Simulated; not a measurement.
# MoS2: the cost of one run

Program: an electronic-structure code. Level of theory: DFT PBE+D3(BJ), scalar-relativistic, plane waves, PAW. These are calculated values, not measurements.

## (1) The starting structure

Symmetry: P-6m2, No. 187, hexagonal system. The conventional cell has a = 3.184 Å, b = 3.184 Å, c = 21.103 Å, α = 90.00°, β = 90.00°, γ = 120.00°. Around S (site symmetry 3m) lie 3 Mo at 2.41 Å. Mo (site symmetry -6m2) is surrounded by 6 S at 2.41 Å.

Coordinates:

```cif
data_structure
_symmetry_space_group_name_H-M 'P-6m2'
_symmetry_Int_Tables_number 187
_cell_length_a 3.1840
_cell_length_b 3.1840
_cell_length_c 21.1033
_cell_angle_alpha 90.000
_cell_angle_beta 90.000
_cell_angle_gamma 120.000
_cell_volume 185.28
loop_
_atom_site_label
_atom_site_type_symbol
_atom_site_symmetry_multiplicity
_atom_site_Wyckoff_symbol
_atom_site_fract_x
_atom_site_fract_y
_atom_site_fract_z
_atom_site_occupancy
S1 S 2 h 0.33333 0.66667 0.92649 1
Mo1 Mo 1 a 0.00000 0.00000 0.00000 1
```

Free-standing sheet.

## (2) Relaxing the sheet and its cell in the plane

File input.yaml:

```yaml
crystal:
  lattice:
    - [3.18401552, 0.0, 0.0]
    - [-1.59200776, 2.75743833, 0.0]
    - [0.0, 0.0, 21.1032848747]
  atoms:
    - { symbol: S, position: [0.66666667, 0.33333334, 0.4264738904] }
    - { symbol: Mo, position: [0.33333333, 0.66666666, 0.49998388], spin: 1.0 }
    - { symbol: S, position: [0.66666667, 0.33333334, 0.5735261096] }
basis:
  ecutwfc: 420
  fft_grid_basis: typed
kpoints:
  mp_grid: { grid: [12, 12, 1] }
hamiltonian:
  xc: pbe
  dispersion: d3bj
scf:
  occupations: { method: gaussian, width: 0.05 }
output:
  forces: true
  eigenvalues: true
  populations: true
  stress: true
efield:
  axis: 3
  dipole_correction: true
  ramp_width: 0.04
magnetization:
  spin_polarized: true
relax:
  adjacent_minimum: "off"
  f_tol: 0.02
  max_steps: 60
  cell: { fix: [c, alpha, beta], stress_tol: 0.05 }
```

On the command line:

```sh
dft run input.yaml --threads 1 --pin off --max-ram 2211MiB --backend cpu --events-out ev --progress --plain --runs-dir out
```

What time and memory should one allow on 1 thread of AMD EPYC 7R43 (Zen 3), shared host?

About 57 s, with a peak of 0.59 GiB.
